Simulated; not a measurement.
# C2H8OSi2: a spread of methods and bases

Aim: run C2H8OSi2 under a spread of inputs, and see what each costs and gives.

Program: an electronic-structure code, Gaussian basis. Level of theory: the settings change from run to run. These are calculated values, not measurements.

## (1) The relaxed structure

The geometry comes from an earlier relaxation with PBE0-D4 in a triple-zeta def2 set; it is a stationary point, not always the lowest conformer.

SMILES `C=CO[SiH2][SiH3]`, 13 atoms, charge 0, spin multiplicity 1.

Atoms are counted from 1 here; the program's logs count them from 0.

Bond lengths: C1–C2 1.324 Å, C1–H6 1.081 Å, C1–H7 1.083 Å, C2–O3 1.355 Å, C2–H8 1.090 Å, O3–Si4 1.661 Å, Si4–Si5 2.345 Å, Si4–H9 1.483 Å, Si4–H10 1.492 Å, Si5–H11 1.489 Å, Si5–H12 1.488 Å, Si5–H13 1.487 Å. Angles: C2–C1–H6 119.6°, C2–C1–H7 121.4°, H6–C1–H7 119.0°, C1–C2–O3 122.8°, C1–C2–H8 121.6°, O3–C2–H8 115.5°, C2–O3–Si4 124.5°, O3–Si4–Si5 111.5°, O3–Si4–H9 105.5°, O3–Si4–H10 109.0°, Si5–Si4–H9 111.5°, Si5–Si4–H10 109.6°, H9–Si4–H10 109.5°, Si4–Si5–H11 109.2°, Si4–Si5–H12 110.2°, Si4–Si5–H13 110.8°, H11–Si5–H12 108.7°, H11–Si5–H13 108.9° and more.

## (2) B97/def2-SVPD

in.yaml

```yaml
crystal:
  periodic: [false, false, false]
  atoms:
    - {symbol: C, position_ang: [-1.513725, 2.042312, 1.033563]}
    - {symbol: C, position_ang: [-0.908551, 1.371412, 0.066262]}
    - {symbol: O, position_ang: [0.415179, 1.084767, 0.089024]}
    - {symbol: Si, position_ang: [1.139778, -0.091944, -0.832768]}
    - {symbol: Si, position_ang: [0.733711, -2.233540, 0.033038]}
    - {symbol: H, position_ang: [-2.568135, 2.264988, 0.950166]}
    - {symbol: H, position_ang: [-0.973035, 2.382317, 1.907845]}
    - {symbol: H, position_ang: [-1.448298, 1.030590, -0.817441]}
    - {symbol: H, position_ang: [2.586447, 0.233506, -0.824064]}
    - {symbol: H, position_ang: [0.617793, -0.007539, -2.227914]}
    - {symbol: H, position_ang: [1.411834, -3.244937, -0.823845]}
    - {symbol: H, position_ang: [-0.726930, -2.516821, 0.039991]}
    - {symbol: H, position_ang: [1.254334, -2.349710, 1.420941]}
basis:
  gaussian: {orbitals: def2-SVPD}
hamiltonian: {xc: {name: B97}}
output: {forces: true}
```

Started as:

```bash
$ dft run in.yaml --threads 4 --pin off --events-out ev --progress --plain --max-ram 10444MiB
```

The log of the run:

```text
Functional definition: B97
  name "B97"
  cite "Becke, J. Chem. Phys. 107, 8554 (1997) doi:10.1063/1.475007"
  parameter cx = 0.1943
  parameter cx0 = 0.8094
  parameter cx1 = 0.5073
  parameter cx2 = 0.7481
  parameter css0 = 0.1737
  parameter css1 = 2.3487
  parameter css2 = -2.4868
  parameter cos0 = 0.9454
  parameter cos1 = 0.7471
  parameter cos2 = -4.5961
  exchange = spin_sum(e_x_unif_s*poly(b97_u_x, cx0, cx1, cx2)) + cx*exact_x
  correlation = spin_sum(e_c_pw_same_spin*poly(b97_u_same, css0, css1, css2))
      + integral(e_c_pw_opposite_spin*poly(b97_u_opposite, cos0, cos1, cos2))
1509 factors; their error is unknown
mean field evaluation 1: about -19989.3125 eV, gradient 5.1e1 eV
mean field evaluation 2: about -19982.6653 eV, gradient 7.7e1 eV
mean field evaluation 4: about -19995.0271 eV, gradient 5.4e0 eV
mean field evaluation 8: about -19995.1758 eV, gradient 2.2e-1 eV
mean field evaluation 16: about -19995.1759 eV, gradient 1.3e-5 eV
mean field -19995.17586690 eV, -734.8091598915 hartree, gradient 1.3e-5 eV, S^2 0.000000; 0 other end points of the search recorded, 0 dependent functions left out
the calculation of the forces begins
reference -19995.17590084 eV, -734.8091611390 hartree; 28, 28 occupied and 147, 147 virtual orbitals, 1509 factors
Total energy: -19995.17590084 eV, -734.8091611390 hartree
Atom 0 at    -1.513725     2.042312     1.033563 Å, force    -0.298493     0.294107     0.393475 eV/Å
Atom 1 at    -0.908551     1.371412     0.066262 Å, force     0.244572    -0.209408    -0.291197 eV/Å
Atom 2 at     0.415179     1.084767     0.089024 Å, force    -0.182274     0.615411     0.486655 eV/Å
Atom 3 at     1.139778    -0.091944    -0.832768 Å, force     0.534166    -0.635746    -0.553541 eV/Å
Atom 4 at     0.733711    -2.233540     0.033038 Å, force    -0.006931    -0.072965     0.022694 eV/Å
Atom 5 at    -2.568135     2.264988     0.950166 Å, force    -0.331809     0.073313    -0.014292 eV/Å
Atom 6 at    -0.973035     2.382317     1.907845 Å, force     0.153671     0.107768     0.267648 eV/Å
Atom 7 at    -1.448298     1.030590    -0.817441 Å, force    -0.167704    -0.081852    -0.247414 eV/Å
Atom 8 at     2.586447     0.233506    -0.824064 Å, force     0.120835     0.022947    -0.004388 eV/Å
Atom 9 at     0.617793    -0.007539    -2.227914 Å, force    -0.038428     0.014104    -0.111212 eV/Å
Atom 10 at     1.411834    -3.244937    -0.823845 Å, force     0.046330    -0.083224    -0.059452 eV/Å
Atom 11 at    -0.726930    -2.516821     0.039991 Å, force    -0.112225    -0.032385     0.003746 eV/Å
Atom 12 at     1.254334    -2.349710     1.420941 Å, force     0.038291    -0.012070     0.107277 eV/Å
Dipole moment:    -0.043923    -0.126790    -0.129701 e Å
```

Run time: 6.5 s. Hardware: 4 threads of Arm Neoverse V1, shared host; peak memory 0.53 GiB.

Largest force 0.998 eV/Å, dipole 0.90 D.

## (3) wPBEh/x2c-TZVPPall

Options: coordinates scaled by 1.05, a point charge of -1.00 e beside it, the search for lower states set to light.

in.yaml

```yaml
crystal:
  periodic: [false, false, false]
  atoms:
    - {symbol: C, position_ang: [-1.589412, 2.144428, 1.085241]}
    - {symbol: C, position_ang: [-0.953978, 1.439983, 0.069575]}
    - {symbol: O, position_ang: [0.435938, 1.139006, 0.093475]}
    - {symbol: Si, position_ang: [1.196766, -0.096541, -0.874407]}
    - {symbol: Si, position_ang: [0.770397, -2.345217, 0.034690]}
    - {symbol: H, position_ang: [-2.696542, 2.378237, 0.997674]}
    - {symbol: H, position_ang: [-1.021687, 2.501432, 2.003237]}
    - {symbol: H, position_ang: [-1.520713, 1.082119, -0.858313]}
    - {symbol: H, position_ang: [2.715769, 0.245182, -0.865267]}
    - {symbol: H, position_ang: [0.648683, -0.007916, -2.339310]}
    - {symbol: H, position_ang: [1.482426, -3.407184, -0.865037]}
    - {symbol: H, position_ang: [-0.763276, -2.642662, 0.041991]}
    - {symbol: H, position_ang: [1.317051, -2.467196, 1.491988]}
basis:
  gaussian: {orbitals: x2c-TZVPPall, point_charges: [{charge: -1.00, position_ang: [6.379, 0.900, 0.544]}]}
hamiltonian: {xc: {name: wPBEh}}
scf: {lower_state_search: light}
output: {forces: true}
```

Same command.

The log of the run:

```text
Functional definition: wPBEh
  name "wPBEh"
  cite "Heyd, Scuseria & Ernzerhof, J. Chem. Phys. 118, 8207 (2003) doi:10.1063/1.1564060"
  cite "Krukau, Vydrov, Izmaylov & Scuseria, J. Chem. Phys. 125, 224106 (2006) doi:10.1063/1.2404663"
  cite "Heyd & Scuseria, J. Chem. Phys. 120, 7274 (2004) doi:10.1063/1.1668634"
  cite "Ernzerhof & Perdew, J. Chem. Phys. 109, 3313 (1998) doi:10.1063/1.476928"
  cite "Perdew, Burke & Ernzerhof, Phys. Rev. Lett. 77, 3865 (1996) doi:10.1103/PhysRevLett.77.3865"
  parent pbe
  parameter a = 0.25
  parameter omega = 0.11/bohr
  exchange = wpbe_x - a*pbe_x_sr(omega) + a*exact_x_sr(omega)
  correlation = pbe_c
1587 factors; their error is unknown
141 factors; integrals over basis functions are off by at most 9.7e-7 eV
mean field evaluation 1: about -20026.8745 eV, gradient 5.4e1 eV
mean field evaluation 2: about -20018.5751 eV, gradient 8.1e1 eV
mean field evaluation 4: about -20032.9565 eV, gradient 7.1e0 eV
mean field evaluation 8: about -20033.0733 eV, gradient 1.6e-1 eV
mean field evaluation 16: about -20033.1001 eV, gradient 5.1e-4 eV
mean field -20033.10005581 eV, -736.2028481280 hartree, gradient 1.8e-5 eV, S^2 0.000000; 0 other end points of the search recorded, 0 dependent functions left out
the calculation of the forces begins
reference -20033.10010972 eV, -736.2028501094 hartree; 28, 28 occupied and 261, 261 virtual orbitals, 1587 factors
Total energy: -20033.10010972 eV, -736.2028501094 hartree
Relativity: scalar
Atom 0 at    -1.589412     2.144428     1.085241 Å, force     0.918562    -0.865930    -1.206438 eV/Å
Atom 1 at    -0.953978     1.439983     0.069575 Å, force     0.153876     0.467369     1.013225 eV/Å
Atom 2 at     0.435938     1.139006     0.093475 Å, force    -1.959389    -0.486889    -0.809323 eV/Å
Atom 3 at     1.196766    -0.096541    -0.874407 Å, force     0.072376     0.699895     0.256412 eV/Å
Atom 4 at     0.770397    -2.345217     0.034690 Å, force     0.050101    -0.029047     0.076674 eV/Å
Atom 5 at    -2.696542     2.378237     0.997674 Å, force     1.662496    -0.375729     0.054488 eV/Å
Atom 6 at    -1.021687     2.501432     2.003237 Å, force    -0.811114    -0.564054    -1.411625 eV/Å
Atom 7 at    -1.520713     1.082119    -0.858313 Å, force     0.865553     0.527267     1.375063 eV/Å
Atom 8 at     2.715769     0.245182    -0.865267 Å, force    -1.244176    -0.255130     0.055945 eV/Å
Atom 9 at     0.648683    -0.007916    -2.339310 Å, force     0.266335    -0.063981     1.067057 eV/Å
Atom 10 at     1.482426    -3.407184    -0.865037 Å, force    -0.560245     0.757712     0.659900 eV/Å
Atom 11 at    -0.763276    -2.642662     0.041991 Å, force     1.082693     0.153808     0.001236 eV/Å
Atom 12 at     1.317051    -2.467196     1.491988 Å, force    -0.444367     0.064780    -1.102518 eV/Å
Dipole moment:     0.271163    -0.091787    -0.146286 e Å
```

Wall time 7 s (4 threads of Arm Neoverse V1, shared host); peak memory 0.96 GiB.

Largest force 2.175 eV/Å, dipole 1.54 D.

## (4) wB97X/STO-3G

Set apart from the defaults: multiplicity 3.

in.yaml

```yaml
crystal:
  periodic: [false, false, false]
  atoms:
    - {symbol: C, position_ang: [-1.513725, 2.042312, 1.033563]}
    - {symbol: C, position_ang: [-0.908551, 1.371412, 0.066262]}
    - {symbol: O, position_ang: [0.415179, 1.084767, 0.089024]}
    - {symbol: Si, position_ang: [1.139778, -0.091944, -0.832768]}
    - {symbol: Si, position_ang: [0.733711, -2.233540, 0.033038]}
    - {symbol: H, position_ang: [-2.568135, 2.264988, 0.950166]}
    - {symbol: H, position_ang: [-0.973035, 2.382317, 1.907845]}
    - {symbol: H, position_ang: [-1.448298, 1.030590, -0.817441]}
    - {symbol: H, position_ang: [2.586447, 0.233506, -0.824064]}
    - {symbol: H, position_ang: [0.617793, -0.007539, -2.227914]}
    - {symbol: H, position_ang: [1.411834, -3.244937, -0.823845]}
    - {symbol: H, position_ang: [-0.726930, -2.516821, 0.039991]}
    - {symbol: H, position_ang: [1.254334, -2.349710, 1.420941]}
basis:
  gaussian: {orbitals: STO-3G}
magnetization: {spin_polarized: true, initial_magnetization: 2}
hamiltonian: {xc: {name: wB97X}}
output: {forces: true}
```

Launched as before.

The log of the run:

```text
Functional definition: wB97X
  name "wB97X"
  cite "Chai & Head-Gordon, J. Chem. Phys. 128, 084106 (2008) doi:10.1063/1.2834918"
  cite "Becke, J. Chem. Phys. 107, 8554 (1997) doi:10.1063/1.475007"
  parameter omega = 0.3/bohr
  parameter cx = 0.157706
  parameter cx1 = 0.726479
  parameter cx2 = 1.04760
  parameter cx3 = -5.70635
  parameter cx4 = 13.2794
  parameter css1 = -4.33879
  parameter css2 = 18.2308
  parameter css3 = -31.7430
  parameter css4 = 17.2901
  parameter cos1 = 2.37031
  parameter cos2 = -11.3995
  parameter cos3 = 6.58405
  parameter cos4 = -3.78132
  # The coefficients of nought are those of the uniform gas.
  exchange = spin_sum(e_x_unif_sr(omega)*poly(b97_u_x, 1 - cx, cx1, cx2, cx3, cx4)) + cx*exact_x_sr(omega)
      + exact_x_lr(omega)
  correlation = spin_sum(e_c_pw_same_spin*poly(b97_u_same, 1, css1, css2, css3, css4))
      + integral(e_c_pw_opposite_spin*poly(b97_u_opposite, 1, cos1, cos2, cos3, cos4))
507 factors; integrals over basis functions are off by at most 4.2e-5 eV
225 factors; integrals over basis functions are off by at most 3.4e-6 eV
mean field evaluation 1: about -19760.5816 eV, gradient 1.6e1 eV
mean field evaluation 2: about -19763.1490 eV, gradient 7.7e0 eV
mean field evaluation 4: about -19763.6758 eV, gradient 7.9e-1 eV
mean field evaluation 8: about -19763.6333 eV, gradient 4.5e-2 eV
mean field evaluation 16: about -19763.6334 eV, gradient 7.0e-5 eV
mean field -19763.63336172 eV, -726.3001297713 hartree, gradient 1.5e-5 eV, S^2 2.005293; 0 other end points of the search recorded, 0 dependent functions left out
the calculation of the forces begins
reference -19763.63333643 eV, -726.3001288421 hartree; 29, 27 occupied and 12, 14 virtual orbitals, 507 factors
Total energy: -19763.63333643 eV, -726.3001288421 hartree
Atom 0 at    -1.513725     2.042312     1.033563 Å, force    -5.282292     6.508384     9.468605 eV/Å
Atom 1 at    -0.908551     1.371412     0.066262 Å, force     4.450024    -7.033646   -10.610969 eV/Å
Atom 2 at     0.415179     1.084767     0.089024 Å, force     0.954666     1.598852     2.055717 eV/Å
Atom 3 at     1.139778    -0.091944    -0.832768 Å, force     0.747665    -2.585355    -1.641058 eV/Å
Atom 4 at     0.733711    -2.233540     0.033038 Å, force     0.045597     0.322256    -0.162680 eV/Å
Atom 5 at    -2.568135     2.264988     0.950166 Å, force    -0.287041     0.114539     0.180469 eV/Å
Atom 6 at    -0.973035     2.382317     1.907845 Å, force    -0.027247     0.189156     0.262088 eV/Å
Atom 7 at    -1.448298     1.030590    -0.817441 Å, force    -0.235554    -0.021463    -0.173360 eV/Å
Atom 8 at     2.586447     0.233506    -0.824064 Å, force    -1.004157    -0.121356     0.009018 eV/Å
Atom 9 at     0.617793    -0.007539    -2.227914 Å, force     0.423399    -0.012787     0.983704 eV/Å
Atom 10 at     1.411834    -3.244937    -0.823845 Å, force    -0.539130     0.788990     0.702206 eV/Å
Atom 11 at    -0.726930    -2.516821     0.039991 Å, force     1.158142     0.194520     0.006128 eV/Å
Atom 12 at     1.254334    -2.349710     1.420941 Å, force    -0.404072     0.057911    -1.079868 eV/Å
Dipole moment:     0.200647    -0.298302    -0.181091 e Å
```

It took 3.2 s on 4 threads of Arm Neoverse V1, shared host; peak memory 0.28 GiB.

Largest force 13.486 eV/Å, dipole 1.93 D, ⟨S²⟩ 2.005.

## (5) HF/def2-TZVPP

Set apart from the defaults: coordinates scaled by 1.25, the search for lower states set to off.

in.yaml

```yaml
crystal:
  periodic: [false, false, false]
  atoms:
    - {symbol: C, position_ang: [-1.892157, 2.552890, 1.291953]}
    - {symbol: C, position_ang: [-1.135689, 1.714265, 0.082828]}
    - {symbol: O, position_ang: [0.518973, 1.355959, 0.111280]}
    - {symbol: Si, position_ang: [1.424722, -0.114930, -1.040960]}
    - {symbol: Si, position_ang: [0.917139, -2.791925, 0.041298]}
    - {symbol: H, position_ang: [-3.210169, 2.831234, 1.187708]}
    - {symbol: H, position_ang: [-1.216294, 2.977896, 2.384806]}
    - {symbol: H, position_ang: [-1.810373, 1.288237, -1.021801]}
    - {symbol: H, position_ang: [3.233058, 0.291883, -1.030080]}
    - {symbol: H, position_ang: [0.772242, -0.009424, -2.784893]}
    - {symbol: H, position_ang: [1.764792, -4.056172, -1.029807]}
    - {symbol: H, position_ang: [-0.908662, -3.146026, 0.049989]}
    - {symbol: H, position_ang: [1.567918, -2.937138, 1.776177]}
basis:
  gaussian: {orbitals: def2-TZVPP}
hamiltonian: {xc: {name: HF}}
scf: {lower_state_search: off}
output: {forces: true}
```

Same command.

The log of the run:

```text
Functional definition: HF
  name "HF"
  cite "Fock, Z. Phys. 61, 126 (1930) doi:10.1007/BF01340294"
  parent pbe
  exchange = exact_x
  correlation = 0
these checks for a lower state are left out or cut short: stability, starts, cluster_reference, orbital_swaps, neighbouring_geometries, increment
1786 factors; their error is unknown
mean field evaluation 1: about -19932.2969 eV, gradient 4.0e1 eV
mean field evaluation 2: about -19933.9100 eV, gradient 4.0e1 eV
mean field evaluation 4: about -19937.1118 eV, gradient 2.1e0 eV
mean field evaluation 8: about -19937.1320 eV, gradient 1.7e-1 eV
mean field evaluation 16: about -19932.5609 eV, gradient 4.0e1 eV
mean field -19937.39042744 eV, -732.6855841599 hartree, gradient 2.1e-6 eV, S^2 0.000000; 0 other end points of the search recorded, 0 dependent functions left out
the calculation of the forces begins
reference -19937.39042744 eV, -732.6855841599 hartree; 28, 28 occupied and 261, 261 virtual orbitals, 1786 factors
Total energy: -19937.39042744 eV, -732.6855841599 hartree
Atom 0 at    -1.892157     2.552890     1.291953 Å, force     2.517605    -2.420269    -3.312889 eV/Å
Atom 1 at    -1.135689     1.714265     0.082828 Å, force    -1.369534     1.803874     2.781177 eV/Å
Atom 2 at     0.518973     1.355959     0.111280 Å, force    -3.886152    -1.684247    -2.330977 eV/Å
Atom 3 at     1.424722    -0.114930    -1.040960 Å, force    -0.763742     1.899687     0.254602 eV/Å
Atom 4 at     0.917139    -2.791925     0.041298 Å, force    -0.252739    -0.996032     0.464600 eV/Å
Atom 5 at    -3.210169     2.831234     1.187708 Å, force     5.281743    -1.218553     0.180417 eV/Å
Atom 6 at    -1.216294     2.977896     2.384806 Å, force    -2.576742    -1.783071    -4.479303 eV/Å
Atom 7 at    -1.810373     1.288237    -1.021801 Å, force     2.746043     1.690615     4.388413 eV/Å
Atom 8 at     3.233058     0.291883    -1.030080 Å, force    -3.595595    -0.663664     0.063434 eV/Å
Atom 9 at     0.772242    -0.009424    -2.784893 Å, force     1.218424    -0.121544     3.382163 eV/Å
Atom 10 at     1.764792    -4.056172    -1.029807 Å, force    -1.609177     2.467372     2.029725 eV/Å
Atom 11 at    -0.908662    -3.146026     0.049989 Å, force     3.535174     0.714482    -0.039630 eV/Å
Atom 12 at     1.567918    -2.937138     1.776177 Å, force    -1.245307     0.311349    -3.381732 eV/Å
Dipole moment:    -0.083638    -0.361853    -0.227241 e Å
Checks for a lower state left out: stability, starts, cluster_reference, orbital_swaps, neighbouring_geometries, increment
```

It took 3.9 s on 4 threads of Arm Neoverse V1, shared host; peak memory 0.88 GiB.

Largest force 5.467 eV/Å, dipole 2.09 D.

## (6) r2SCANh/pcseg-2

Set apart from the defaults: a point charge of 1.00 e beside it, D4 dispersion, the search for lower states set to full.

in.yaml

```yaml
crystal:
  periodic: [false, false, false]
  atoms:
    - {symbol: C, position_ang: [-1.513725, 2.042312, 1.033563]}
    - {symbol: C, position_ang: [-0.908551, 1.371412, 0.066262]}
    - {symbol: O, position_ang: [0.415179, 1.084767, 0.089024]}
    - {symbol: Si, position_ang: [1.139778, -0.091944, -0.832768]}
    - {symbol: Si, position_ang: [0.733711, -2.233540, 0.033038]}
    - {symbol: H, position_ang: [-2.568135, 2.264988, 0.950166]}
    - {symbol: H, position_ang: [-0.973035, 2.382317, 1.907845]}
    - {symbol: H, position_ang: [-1.448298, 1.030590, -0.817441]}
    - {symbol: H, position_ang: [2.586447, 0.233506, -0.824064]}
    - {symbol: H, position_ang: [0.617793, -0.007539, -2.227914]}
    - {symbol: H, position_ang: [1.411834, -3.244937, -0.823845]}
    - {symbol: H, position_ang: [-0.726930, -2.516821, 0.039991]}
    - {symbol: H, position_ang: [1.254334, -2.349710, 1.420941]}
basis:
  gaussian: {orbitals: pcseg-2, point_charges: [{charge: 1.00, position_ang: [6.371, 0.932, 0.835]}]}
hamiltonian: {xc: {name: r2SCANh}, dispersion: d4}
scf: {lower_state_search: full}
```

The command is unchanged.

The log of the run:

```text
Functional definition: r2SCANh
  name "r2SCANh"
  cite "Bursch, Neugebauer, Ehlert & Grimme, J. Chem. Phys. 156, 134105 (2022) doi:10.1063/5.0086040"
  cite "Furness, Kaplan, Ning, Perdew & Sun, J. Phys. Chem. Lett. 11, 8208 (2020) doi:10.1021/acs.jpclett.0c02405"
  cite "Furness, Kaplan, Ning, Perdew & Sun, J. Phys. Chem. Lett. 11, 9248 (2020) doi:10.1021/acs.jpclett.0c03077"
  parent r2scan
  parameter a = 0.1
  parameter k0 = 0.174
  parameter k1 = 0.065
  parameter a1 = 4.9479
  exchange = (1 - a)*r2scan_x(k0 = k0, k1 = k1, a1 = a1) + a*exact_x
  correlation = r2scan_c
1406 factors; their error is unknown
mean field evaluation 1: about -19997.6215 eV, gradient 5.9e1 eV
mean field evaluation 2: about -19990.0134 eV, gradient 8.4e1 eV
mean field evaluation 4: about -20004.7860 eV, gradient 7.0e0 eV
mean field evaluation 8: about -20004.8985 eV, gradient 1.7e-1 eV
mean field evaluation 16: about -20004.8770 eV, gradient 1.6e-4 eV
mean field -20004.87695266 eV, -735.1656682178 hartree, gradient 4.0e-5 eV, S^2 0.000000; 0 other end points of the search recorded, 0 dependent functions left out
reference -20004.87697234 eV, -735.1656689410 hartree; 28, 28 occupied and 242, 242 virtual orbitals, 1406 factors
Total energy: -20004.95436084 eV, -735.1685129158 hartree
```

Wall time 5.5 s (4 threads of Arm Neoverse V1, shared host); peak memory 0.57 GiB.

## (7) RPA/def2-SVPD

Options: multiplicity 3.

Changes to in.yaml since step 6:

```diff
@@ -17,4 +17,5 @@
 basis:
-  gaussian: {orbitals: pcseg-2, point_charges: [{charge: 1.00, position_ang: [6.371, 0.932, 0.835]}]}
-hamiltonian: {xc: {name: r2SCANh}, dispersion: d4}
-scf: {lower_state_search: full}
+  gaussian: {orbitals: def2-SVPD}
+magnetization: {spin_polarized: true, initial_magnetization: 2}
+hamiltonian: {xc: {name: r2SCAN}}
+correlation: {method: rpa}
```

The command is unchanged.

The log of the run:

```text
Functional definition: r2SCAN
  name "r2SCAN"
  cite "Furness, Kaplan, Ning, Perdew & Sun, J. Phys. Chem. Lett. 11, 8208 (2020) doi:10.1021/acs.jpclett.0c02405"
  cite "Furness, Kaplan, Ning, Perdew & Sun, J. Phys. Chem. Lett. 11, 9248 (2020) doi:10.1021/acs.jpclett.0c03077"
  parent r2scan
  parameter k0 = 0.174
  parameter k1 = 0.065
  parameter a1 = 4.9479
  exchange = r2scan_x(k0 = k0, k1 = k1, a1 = a1)
  correlation = r2scan_c
1718 factors; integrals over basis functions are off by at most 9.9e-4 eV
mean field evaluation 1: about -19973.2007 eV, gradient 5.1e1 eV
mean field evaluation 2: about -19973.1954 eV, gradient 5.1e1 eV
mean field evaluation 4: about -19981.0586 eV, gradient 3.8e1 eV
mean field evaluation 8: about -19990.5913 eV, gradient 3.5e0 eV
mean field evaluation 16: about -19990.7074 eV, gradient 5.6e-3 eV
mean field evaluation 32: about -19990.6880 eV, gradient 1.2e0 eV
mean field evaluation 64: about -19988.7045 eV, gradient 2.0e0 eV
mean field -19990.70742652 eV, -734.6449477363 hartree, gradient 5.3e-6 eV, S^2 2.010210; 4 other end points of the search recorded, 0 dependent functions left out
13 core orbitals not correlated: weight in the atoms' cores, before any rotation towards them, 1.000 or more for the frozen orbitals, at most 0.000 for the correlated occupied ones
reference -19936.81800260 eV, -732.6645479348 hartree; 16, 14 occupied and 146, 148 virtual orbitals, 1718 factors
Total energy: -19966.42905530 eV, -733.7527340505 hartree
```

It took 22 s on 4 threads of Arm Neoverse V1, shared host; peak memory 0.7 GiB.

⟨S²⟩ 2.010.

(Part 1 of 2 ends here.)
